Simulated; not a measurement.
# CH3ClF2Ti: one molecule under many settings

Aim: run CH3ClF2Ti under a spread of inputs, and see what each costs and gives.

Computed with an electronic-structure code, Gaussian basis. Level: the settings change from run to run.

### Step 1. The relaxed structure

The structure was relaxed beforehand with PBE0-D4 in a triple-zeta def2 set.

SMILES `[CH3][Ti]([F])([F])[Cl]`, 8 atoms, charge 0, spin multiplicity 1.

Atoms are counted from 1 here; the program's logs count them from 0.

Bond lengths: C1–Ti2 2.030 Å, C1–H6 1.094 Å, C1–H7 1.093 Å, C1–H8 1.093 Å, Ti2–F3 1.745 Å, Ti2–F4 1.745 Å, Ti2–Cl5 2.189 Å. Angles: Ti2–C1–H6 108.1°, Ti2–C1–H7 109.2°, Ti2–C1–H8 109.2°, H6–C1–H7 110.1°, H6–C1–H8 110.1°, H7–C1–H8 110.1°, C1–Ti2–F3 105.2°, C1–Ti2–F4 105.2°, C1–Ti2–Cl5 105.7°, F3–Ti2–F4 112.7°, F3–Ti2–Cl5 113.4°, F4–Ti2–Cl5 113.4°.

### Step 2. SPW92/def2-SVP

Set apart from the defaults: the search for lower states set to light.

File in.yaml:

```yaml
crystal:
  periodic: [false, false, false]
  atoms:
    - {symbol: C, position_ang: [-0.889919, -0.182738, 0.547363]}
    - {symbol: Ti, position_ang: [0.814047, 0.061592, -0.529189]}
    - {symbol: F, position_ang: [1.950674, -1.078199, 0.145678]}
    - {symbol: F, position_ang: [0.375150, -0.317574, -2.175425]}
    - {symbol: Cl, position_ang: [1.402123, 2.150324, -0.243873]}
    - {symbol: H, position_ang: [-1.220163, -1.219736, 0.431852]}
    - {symbol: H, position_ang: [-0.683983, 0.030148, 1.599733]}
    - {symbol: H, position_ang: [-1.655728, 0.499084, 0.168061]}
basis:
  gaussian: {orbitals: def2-SVP}
hamiltonian: {xc: {name: SPW92}}
scf: {lower_state_search: light}
output: {forces: true}
```

Started as:

```console
dft run in.yaml --threads 4 --pin off --events-out ev --progress --plain --max-ram 10444MiB
```

The program printed:

```text
Functional definition: SPW92
  name "SPW92"
  cite "Dirac, Proc. Camb. Phil. Soc. 26, 376 (1930) doi:10.1017/S0305004100016108"
  cite "Slater, Phys. Rev. 81, 385 (1951) doi:10.1103/PhysRev.81.385"
  cite "Perdew & Wang, Phys. Rev. B 45, 13244 (1992) doi:10.1103/PhysRevB.45.13244"
  exchange = slater_x
  correlation = pw_c
1203 factors; their error is unknown
mean field evaluation 1: about -41999.7398 eV, gradient 7.2e1 eV
mean field evaluation 2: about -41769.8536 eV, gradient 3.5e2 eV
mean field evaluation 4: about -42002.5629 eV, gradient 6.6e1 eV
mean field evaluation 8: about -42011.2765 eV, gradient 4.4e-1 eV
mean field evaluation 16: about -42011.2283 eV, gradient 1.0e-3 eV
mean field -42011.22831548 eV, -1543.8841643604 hartree, gradient 6.1e-5 eV, S^2 0.000000; 0 other end points of the search recorded, 0 dependent functions left out
the calculation of the forces begins
reference -42011.22841202 eV, -1543.8841679085 hartree; 33, 33 occupied and 73, 73 virtual orbitals, 1203 factors
Total energy: -42011.22841202 eV, -1543.8841679085 hartree
Atom 0 at    -0.889919    -0.182738     0.547363 Å, force     0.718390     0.113860    -0.450348 eV/Å
Atom 1 at     0.814047     0.061592    -0.529189 Å, force     0.157180    -0.338584    -0.217617 eV/Å
Atom 2 at     1.950674    -1.078199     0.145678 Å, force    -0.543196     0.566434    -0.344013 eV/Å
Atom 3 at     0.375150    -0.317574    -2.175425 Å, force     0.234523     0.190975     0.801733 eV/Å
Atom 4 at     1.402123     2.150324    -0.243873 Å, force    -0.131503    -0.473221    -0.065830 eV/Å
Atom 5 at    -1.220163    -1.219736     0.431852 Å, force    -0.164422    -0.596289    -0.083716 eV/Å
Atom 6 at    -0.683983     0.030148     1.599733 Å, force     0.149807     0.130740     0.600218 eV/Å
Atom 7 at    -1.655728     0.499084     0.168061 Å, force    -0.420779     0.406086    -0.240426 eV/Å
Dipole moment:    -0.227374    -0.044895     0.139622 e Å
```

It took 0.8 s on 4 threads of Arm Neoverse V1, shared host.

Largest force 0.857 eV/Å, dipole 1.30 D.

### Step 3. B2PLYP/def2-mTZVP

Options: coordinates scaled by 1.12.

File in.yaml:

```yaml
crystal:
  periodic: [false, false, false]
  atoms:
    - {symbol: C, position_ang: [-0.996710, -0.204667, 0.613047]}
    - {symbol: Ti, position_ang: [0.911733, 0.068983, -0.592692]}
    - {symbol: F, position_ang: [2.184755, -1.207583, 0.163160]}
    - {symbol: F, position_ang: [0.420168, -0.355683, -2.436476]}
    - {symbol: Cl, position_ang: [1.570377, 2.408363, -0.273138]}
    - {symbol: H, position_ang: [-1.366583, -1.366104, 0.483674]}
    - {symbol: H, position_ang: [-0.766061, 0.033766, 1.791701]}
    - {symbol: H, position_ang: [-1.854415, 0.558974, 0.188228]}
basis:
  gaussian: {orbitals: def2-mTZVP}
hamiltonian: {xc: {name: B2PLYP}}
output: {forces: true}
```

Same command.

The program printed:

```text
Functional definition: B2PLYP
  name "B2PLYP"
  cite "Grimme, J. Chem. Phys. 124, 034108 (2006) doi:10.1063/1.2148954"
  cite "Becke, Phys. Rev. A 38, 3098 (1988) doi:10.1103/PhysRevA.38.3098"
  cite "Lee, Yang & Parr, Phys. Rev. B 37, 785 (1988) doi:10.1103/PhysRevB.37.785"
  parameter a = 0.53
  parameter c = 0.27
  exchange = (1 - a)*b88_x + a*exact_x
  correlation = (1 - c)*lyp_c + c*(mp2_os + mp2_ss)
1100 factors; integrals over basis functions are off by at most 1.1e-3 eV
mean field evaluation 1: about -42125.2952 eV, gradient 7.9e1 eV
mean field evaluation 2: about -42125.3367 eV, gradient 7.9e1 eV
mean field evaluation 4: about -42129.2678 eV, gradient 8.1e1 eV
mean field evaluation 8: about -42140.0401 eV, gradient 1.8e-1 eV
mean field evaluation 16: about -42140.0461 eV, gradient 4.2e-3 eV
mean field evaluation 32: about -42049.0171 eV, gradient 1.2e2 eV
mean field -42140.04611839 eV, -1548.6181313017 hartree, gradient 8.9e-6 eV, S^2 0.000000; 0 other end points of the search recorded, 0 dependent functions left out; unrestricted orbitals would lower it
13 core orbitals not correlated: weight in the atoms' cores, before any rotation towards them, 1.000 or more for the frozen orbitals, at most 0.000 for the correlated occupied ones
reference -42140.04630397 eV, -1548.6181381215 hartree; 20, 20 occupied and 88, 88 virtual orbitals, 1100 factors
second order -36.14784467 eV of doubles, -0.00000000 eV of singles
the calculation of the forces begins
Total energy: -42149.80622203 eV, -1548.9768084947 hartree
Atom 0 at    -0.996710    -0.204667     0.613047 Å, force    -0.901299    -0.155899     0.560654 eV/Å
Atom 1 at     0.911733     0.068983    -0.592692 Å, force     0.496078    -1.016642    -0.669845 eV/Å
Atom 2 at     2.184755    -1.207583     0.163160 Å, force    -2.432280     2.420214    -1.382172 eV/Å
Atom 3 at     0.420168    -0.355683    -2.436476 Å, force     0.880194     0.821035     3.497847 eV/Å
Atom 4 at     1.570377     2.408363    -0.273138 Å, force    -0.737157    -2.495577    -0.317456 eV/Å
Atom 5 at    -1.366583    -1.366104     0.483674 Å, force     0.992697     2.964724     0.297293 eV/Å
Atom 6 at    -0.766061     0.033766     1.791701 Å, force    -0.537157    -0.599101    -3.038167 eV/Å
Atom 7 at    -1.854415     0.558974     0.188228 Å, force     2.238923    -1.938754     1.051846 eV/Å
Dipole moment:    -0.414793    -0.029453     0.271898 e Å
```

Run time: 7 s. Hardware: 4 threads of Arm Neoverse V1, shared host; peak memory 0.4 GiB.

Largest force 3.699 eV/Å, dipole 2.39 D.

### Step 4. PBEsol/def2-SVPD

Set apart from the defaults: charge -1, multiplicity 2, D4 dispersion.

File in.yaml:

```yaml
crystal:
  periodic: [false, false, false]
  atoms:
    - {symbol: C, position_ang: [-0.889919, -0.182738, 0.547363]}
    - {symbol: Ti, position_ang: [0.814047, 0.061592, -0.529189]}
    - {symbol: F, position_ang: [1.950674, -1.078199, 0.145678]}
    - {symbol: F, position_ang: [0.375150, -0.317574, -2.175425]}
    - {symbol: Cl, position_ang: [1.402123, 2.150324, -0.243873]}
    - {symbol: H, position_ang: [-1.220163, -1.219736, 0.431852]}
    - {symbol: H, position_ang: [-0.683983, 0.030148, 1.599733]}
    - {symbol: H, position_ang: [-1.655728, 0.499084, 0.168061]}
basis:
  gaussian: {orbitals: def2-SVPD}
total_charge: -1
magnetization: {spin_polarized: true, initial_magnetization: 1}
hamiltonian: {xc: {name: PBEsol}, dispersion: d4}
output: {forces: true}
```

Same command.

The program printed:

```text
Functional definition: PBEsol
  name "PBEsol"
  cite "Perdew et al., Phys. Rev. Lett. 100, 136406 (2008) doi:10.1103/PhysRevLett.100.136406"
  cite "Perdew, Burke & Ernzerhof, Phys. Rev. Lett. 77, 3865 (1996) doi:10.1103/PhysRevLett.77.3865"
  parent pbesol
  exchange = pbesol_x
  correlation = pbesol_c
1383 factors; their error is unknown
mean field evaluation 1: about -42064.4872 eV, gradient 3.5e1 eV
mean field evaluation 2: about -42025.9990 eV, gradient 7.6e1 eV
mean field evaluation 4: about -42070.3673 eV, gradient 8.4e0 eV
mean field evaluation 8: about -42070.7589 eV, gradient 1.0e-1 eV
mean field evaluation 16: about -42070.7156 eV, gradient 1.9e-3 eV
mean field evaluation 32: about -42069.5429 eV, gradient 5.4e0 eV
mean field evaluation 64: about -42069.9708 eV, gradient 1.4e0 eV
mean field -42070.71563632 eV, -1546.0702830796 hartree, gradient 4.6e-6 eV, S^2 0.752103; 10 other end points of the search recorded, 0 dependent functions left out
the calculation of the forces begins
reference -42070.71568981 eV, -1546.0702850453 hartree; 34, 33 occupied and 117, 118 virtual orbitals, 1383 factors
Total energy: -42070.78342003 eV, -1546.0727740848 hartree
Atom 0 at    -0.889919    -0.182738     0.547363 Å, force    -0.179345    -0.053108     0.104373 eV/Å
Atom 1 at     0.814047     0.061592    -0.529189 Å, force    -0.102911    -0.155778     0.018739 eV/Å
Atom 2 at     1.950674    -1.078199     0.145678 Å, force     1.584898    -1.445978     1.224847 eV/Å
Atom 3 at     0.375150    -0.317574    -2.175425 Å, force    -0.817015    -0.286374    -2.313755 eV/Å
Atom 4 at     1.402123     2.150324    -0.243873 Å, force     0.555638     2.106260     0.313066 eV/Å
Atom 5 at    -1.220163    -1.219736     0.431852 Å, force    -0.457049    -0.717204     0.075287 eV/Å
Atom 6 at    -0.683983     0.030148     1.599733 Å, force    -0.028786     0.149014     0.676726 eV/Å
Atom 7 at    -1.655728     0.499084     0.168061 Å, force    -0.555430     0.403168    -0.099282 eV/Å
Dipole moment:     0.025289    -0.133706    -0.060990 e Å
```

Run time: 11 s. Hardware: 4 threads of Arm Neoverse V1, shared host; peak memory 0.47 GiB.

Largest force 2.470 eV/Å, ⟨S²⟩ 0.752.

### Step 5. RPA/cc-pVDZ

This run has correlated electrons set to outside_noble_gas.

Changes to in.yaml since step 4:

```diff
@@ -12,6 +12,4 @@
 basis:
-  gaussian: {orbitals: def2-SVPD}
-total_charge: -1
-magnetization: {spin_polarized: true, initial_magnetization: 1}
-hamiltonian: {xc: {name: PBEsol}, dispersion: d4}
-output: {forces: true}
+  gaussian: {orbitals: cc-pVDZ}
+hamiltonian: {xc: {name: HF}}
+correlation: {method: rpa, electrons: outside_noble_gas}
```

The command is unchanged.

The program printed:

```text
Functional definition: HF
  name "HF"
  cite "Fock, Z. Phys. 61, 126 (1930) doi:10.1007/BF01340294"
  parent pbe
  exchange = exact_x
  correlation = 0
1174 factors; integrals over basis functions are off by at most 1.3e-3 eV
mean field evaluation 1: about -42078.2636 eV, gradient 5.6e1 eV
mean field evaluation 2: about -42078.2677 eV, gradient 5.6e1 eV
mean field evaluation 4: about -42085.5854 eV, gradient 5.0e0 eV
mean field evaluation 8: about -42085.7462 eV, gradient 3.5e-1 eV
mean field -42085.74771034 eV, -1546.6227016108 hartree, gradient 2.8e-6 eV, S^2 0.000000; 0 other end points of the search recorded, 0 dependent functions left out; unrestricted orbitals would lower it
mean field evaluation 16: about -42085.7401 eV, gradient 3.0e-1 eV
17 core orbitals not correlated: weight in the atoms' cores, before any rotation towards them, 0.968 or more for the frozen orbitals, at most 0.028 for the correlated occupied ones
reference -42085.74771034 eV, -1546.6227016108 hartree; 16, 16 occupied and 85, 85 virtual orbitals, 1174 factors
Total energy: -42109.61515872 eV, -1547.4998141607 hartree
```

Wall time 1.9 s (4 threads of Arm Neoverse V1, shared host); peak memory 0.29 GiB.

### Step 6. revPBE0/aug-pcseg-2

Set apart from the defaults: a grid of angular degree 47, D3(BJ) dispersion, the search for lower states set to light.

Changes to in.yaml since step 5:

```diff
@@ -12,4 +12,4 @@
 basis:
-  gaussian: {orbitals: cc-pVDZ}
-hamiltonian: {xc: {name: HF}}
-correlation: {method: rpa, electrons: outside_noble_gas}
+  gaussian: {orbitals: aug-pcseg-2, final_grid: {core_spheres: 20, valence_spheres: 16, degree: 47}}
+hamiltonian: {xc: {name: revPBE0}, dispersion: d3bj}
+scf: {lower_state_search: light}
```

The command is unchanged.

The program printed:

```text
Functional definition: revPBE0
  name "revPBE0"
  cite "Zhang & Yang, Phys. Rev. Lett. 80, 890 (1998) doi:10.1103/PhysRevLett.80.890"
  cite "Adamo & Barone, J. Chem. Phys. 110, 6158 (1999) doi:10.1063/1.478522"
  cite "Perdew, Burke & Ernzerhof, Phys. Rev. Lett. 77, 3865 (1996) doi:10.1103/PhysRevLett.77.3865"
  parameter a = 0.25
  parameter kappa = 1.245
  parameter beta = 0.06672455060314922
  exchange = (1 - a)*pbe_x(kappa = kappa, mu = beta*pi^2/3) + a*exact_x
  correlation = pbe_c(beta = beta)
1687 factors; their error is unknown
mean field evaluation 1: about -42148.1163 eV, gradient 7.5e1 eV
mean field evaluation 2: about -42049.5539 eV, gradient 2.8e2 eV
mean field evaluation 4: about -42158.0357 eV, gradient 2.2e1 eV
mean field evaluation 8: about -42158.9928 eV, gradient 1.3e-1 eV
mean field evaluation 16: about -42159.1444 eV, gradient 2.4e-4 eV
mean field -42159.14436669 eV, -1549.3199789813 hartree, gradient 6.2e-5 eV, S^2 0.000000; 0 other end points of the search recorded, 0 dependent functions left out
reference -42159.14443568 eV, -1549.3199815169 hartree; 33, 33 occupied and 305, 305 virtual orbitals, 1687 factors
Total energy: -42159.50921610 eV, -1549.3333869498 hartree
```

Run time: 13 s. Hardware: 4 threads of Arm Neoverse V1, shared host; peak memory 1 GiB.

[end of part 1 of 2]
